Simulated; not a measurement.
**Sr2MgReO6 (I4/m): relaxation of the ions**

Where do the atoms of Sr2MgReO6 (I4/m) settle in the given cell? Wanted for Sr2MgReO6 (I4/m): a relaxation of the ions.

Computed with the Python package of the program. Level of theory: DFT r2SCAN, plane waves, PAW.

## 1. Starting point

Symmetry: I4/m, No. 87, tetragonal system. The conventional cell has a = 5.621 Å, b = 5.621 Å, c = 8.036 Å, α = 90.00°, β = 90.00°, γ = 90.00°. Around Sr (site symmetry -4) lie 12 O at 2.65 to 3.01 Å. Mg (site symmetry 4/m) has 6 O at 2.07 Å in its first shell of neighbours. Re (site symmetry 4/m) is surrounded by 6 O at 1.94 to 1.95 Å. O (site symmetry 4) is surrounded by 1 Re at 1.95 Å and 1 Mg at 2.07 Å and 4 Sr at 2.81 Å. O (site symmetry m) is surrounded by 1 Re at 1.94 Å and 1 Mg at 2.07 Å and 2 Sr at 2.65 Å.

The script holds or builds the structure itself.

## 2. The script

Input file relax_sr2mgreo6.py:

```python
"""Relax the ions of Sr2MgReO6 at fixed cell."""

from pathlib import Path
import json

import dft
from ase.data import atomic_numbers
import numpy as np
import spglib


def main() -> None:
    lattice = dft.Lattice.of(
        [-2.810321, 2.810321, 4.018096],
        [2.810321, -2.810321, 4.018096],
        [2.810321, 2.810321, -4.018096],
    )
    sites = [
        ("Sr", [0.25, 0.75, 0.5]),
        ("Sr", [0.75, 0.25, 0.5]),
        ("Mg", [0.5, 0.5, 0.0]),
        ("Re", [0.0, 0.0, 0.0]),
        ("O", [0.242444, 0.242444, 0.0]),
        ("O", [0.757556, 0.757556, 0.0]),
        ("O", [0.726156, 0.790956, 0.517113]),
        ("O", [0.273844, 0.209043, 0.482887]),
        ("O", [0.790956, 0.273844, 0.0648]),
        ("O", [0.209043, 0.726156, 0.9352]),
    ]
    sr2mgreo6 = dft.Crystal(lattice=lattice)
    for symbol, position in sites:
        sr2mgreo6 = sr2mgreo6.atom(symbol, position)

    job = (
        sr2mgreo6.calculation()
        .functional("r2SCAN")
        .kpoints(8)
        .occupations("fermi_dirac", width=50 * dft.meV)
        .relax(force_tolerance=0.02)
        .density_of_states(energy_step=0.2, nscf_kmesh_spacing=0.14)
        .band_table()
    )
    result = job.run(threads=1, pin="off", events_out="stream.ndjson")
    with open("stream.ndjson") as stream:
        events = [json.loads(line) for line in stream]
    steps = [e["data"] for e in events if e["event"] == "relax_step"]
    summary = result.report
    for s in steps:
        flag = "" if s["accepted"] else "  (rejected)"
        print("step %2d  E = %.5f eV  largest force component = %.4f eV/A%s" % (s["step"], s["lagrangian_ev"], s["allowed_force_max_ev_ang"], flag))

    first, last = steps[0], steps[-1]
    symbols = [site.symbol for site in result.lattice.sites]
    print(f"energy gained {first['lagrangian_ev'] - last['lagrangian_ev']:.4f} eV in {len(steps) - 1} steps")

    fractions = [site.position_frac for site in result.lattice.sites]
    numbers = [atomic_numbers[s] for s in symbols]
    for tolerance in (1e-3, 1e-2, 1e-1):
        print(f"space group at {tolerance} A:", spglib.get_spacegroup((result.lattice.cell_ang, fractions, numbers), symprec=tolerance))

    print("atom   start x y z (A)              end x y z (A)")
    for symbol, a, b in zip(symbols, first["positions_ang"], last["positions_ang"]):
        print(f"{symbol:3s}", " ".join(f"{v:8.4f}" for v in a), "  ", " ".join(f"{v:8.4f}" for v in b))

    n_atoms = len(summary["lattice"]["sites"])
    print("F =", round(summary["free_energy_ev"], 4), "eV for", n_atoms, "atoms")
    print("E(sigma -> 0) =", round(summary["energy_sigma0_ev"], 4), "eV, TS =", round(summary["entropy_ts_ev"], 5), "eV")
    print("closed by", summary["closed_by"], "after", summary["n_iterations"], "iterations")

    dos = result.density_of_states()
    energy = np.asarray(dos.energies_ev) - dos.fermi_ev
    top = min(levels[-1] for levels in summary["eigenvalues_ev"]) - dos.fermi_ev  # the computed bands end here
    total = np.asarray(dos.spin_summed_g_bin_mean_per_ev)
    print("E - E_F (eV)   states/eV")
    for e in np.arange(-6, min(4, top), 1.0):
        print(f"{e:8.1f} {np.interp(e, energy, total):12.3f}")

    lines = ["| quantity | value |", "|---|---|"]
    lines.append(f"| free energy per atom | {summary['free_energy_ev'] / len(result.lattice.sites):.4f} eV |")
    lines.append(f"| Fermi level | {summary['fermi_energy_ev']:.3f} eV |")
    lines.append(f"| volume per atom | {summary['setup']['cell_volume_ang3'] / len(result.lattice.sites):.3f} A^3 |")
    lines.append(f"| valence electrons | {summary['n_electrons']:g} |")
    Path("summary.md").write_text("\n".join(lines) + "\n")


if __name__ == "__main__":
    main()
```

## 3. The calls as engine input

The engine receives this input:

```yaml
crystal:
  lattice:
    - [-2.810321, 2.810321, 4.018096]
    - [2.810321, -2.810321, 4.018096]
    - [2.810321, 2.810321, -4.018096]
  atoms:
    - { symbol: Sr, position: [0.25, 0.75, 0.5] }
    - { symbol: Sr, position: [0.75, 0.25, 0.5] }
    - { symbol: Mg, position: [0.5, 0.5, 0.0] }
    - { symbol: Re, position: [0.0, 0.0, 0.0] }
    - { symbol: O, position: [0.242444, 0.242444, 0.0] }
    - { symbol: O, position: [0.757556, 0.757556, 0.0] }
    - { symbol: O, position: [0.726156, 0.790956, 0.517113] }
    - { symbol: O, position: [0.273844, 0.209043, 0.482887] }
    - { symbol: O, position: [0.790956, 0.273844, 0.0648] }
    - { symbol: O, position: [0.209043, 0.726156, 0.9352] }
kpoints:
  mp_grid:
    grid: [8, 8, 8]
hamiltonian:
  xc: r2scan
scf:
  occupations:
    method: fermi_dirac
    width: 0.05
relax:
  f_tol: 0.02
output:
  dos:
    de: 0.2
    nscf_kmesh:
      kspacing: 0.14
  eigenvalues: true
```

## 4. The run

The run is started by

```console
python relax_sr2mgreo6.py
```

The program printed:

```text
DeckWarning: the atoms were moved onto the symmetric positions of the space group found under crystal.symmetry.tolerance 1.0e-5 (fractional; no operation is sought that the atoms, as they stand in a round, miss by more than twice it, and no atom is moved by [...]
DeckWarning: basis.ecutwfc = 500 eV, auto-derived from the records' recommended cutoffs: set by Sr (their level for a meta-GGA)
step  1  E = -23340.36367 eV  largest force component = 0.6701 eV/A
step  2  E = -23340.39915 eV  largest force component = 0.1041 eV/A
step  3  E = -23340.40042 eV  largest force component = 0.0333 eV/A
step  4  E = -23340.40118 eV  largest force component = 0.0284 eV/A
step  5  E = -23340.40150 eV  largest force component = 0.0020 eV/A
energy gained 0.0378 eV in 4 steps
space group at 0.001 A: I4/m (87)
space group at 0.01 A: I4/m (87)
space group at 0.1 A: I4/m (87)
atom   start x y z (A)              end x y z (A)
Sr    2.8103   0.0000   2.0090      2.8103  -0.0000   2.0090
Sr    0.0000   2.8103   2.0090      0.0000   2.8103   2.0090
Mg    0.0000   0.0000   4.0181      0.0000  -0.0000   4.0181
Re    0.0000  -0.0000   0.0000      0.0000  -0.0000   0.0000
O     0.0000   0.0000   1.9483      0.0000  -0.0000   1.9278
O     0.0000   0.0000   6.0879      0.0000  -0.0000   6.1084
O     1.6354   1.2711   4.0181      1.6118   1.3122   4.0181
O     1.1750   1.5392  -0.0000      1.1986   1.4981  -0.0000
O    -1.2711   1.6354   4.0181     -1.3122   1.6118   4.0181
O     4.0815   1.1750   0.0000      4.1225   1.1986   0.0000
F = -23340.4015 eV for 10 atoms
E(sigma -> 0) = -23340.3788 eV, TS = 0.0454 eV
closed by deck_thresholds after 2 iterations
E - E_F (eV)   states/eV
    -6.0        1.655
    -5.0        6.676
    -4.0        7.576
    -3.0        6.945
    -2.0        0.000
    -1.0        0.000
     0.0        5.880
     1.0        0.000
     2.0        0.000
     3.0        0.000
```

(Warnings from the package without file and line, shortened.)

Run time: 6.3 min. Hardware: 1 thread of Arm Neoverse V1, shared host; peak memory 1.3 GiB.

summary.md, as written:

```text
| quantity | value |
|---|---|
| free energy per atom | -2334.0402 eV |
| Fermi level | 11.377 eV |
| volume per atom | 12.694 A^3 |
| valence electrons | 81 |
```

## 5. The run's own record

From the engine's report, whether the script printed it or not:

```
             item         value
SCF cycles in all            32
  k-points solved            78
      plane waves          3223
            bands            51
valence electrons            81
 free energy (eV)  -23340.40150
 Fermi level (eV)        11.377
```

## 6. The relaxation, step by step

Relaxation path:

| step | energy from step 1 (eV/cell) | largest force component (eV/Å) |
| --- | --- | --- |
| 1 | 0.0000 | 0.6701 |
| 2 | -0.0355 | 0.1041 |
| 3 | -0.0367 | 0.0333 |
| 4 | -0.0375 | 0.0284 |
| 5 | -0.0378 | 0.0020 |

Step 1 is the start.

## 7. The density of states that the run wrote

From dos.tsv among the run's results, states per cell in windows of 2 eV from the Fermi level (on a coarse mesh the curve is spiky, and it ends where the bands solved end):

```
from  to  states
 -10  -8    0.91
  -8  -6   11.35
  -6  -4   12.01
  -4  -2   11.73
  -2   0    0.73
   0   2    5.27
   2   4    0.17
   4   6   11.30
   6   8    4.53
```

## 8. What came out

| quantity | value |
| --- | --- |
| free energy | -23340.4015 eV (-2334.0402 eV/atom) |
| moves of the relaxation | 4 |
| energy gained | 3.8 meV/atom |
| last largest force component | 0.0020 eV/Å |

In words: After 4 moves the largest shift is 0.047 Å. What to keep in mind:
- The cell holds an odd number of electrons and is run without spin, so a magnetic state may lie lower.
- Energies along a relaxation are free energies. A last row that repeats the one before re-solves the same geometry more tightly.
- Spin-orbit coupling, which matters for elements this heavy, is left out.
- This cell is a computed structure, which may not be the phase found in nature.
- The computed bands are complete only to about 5.9 eV above the Fermi level; beyond that the density of states is undercounted.
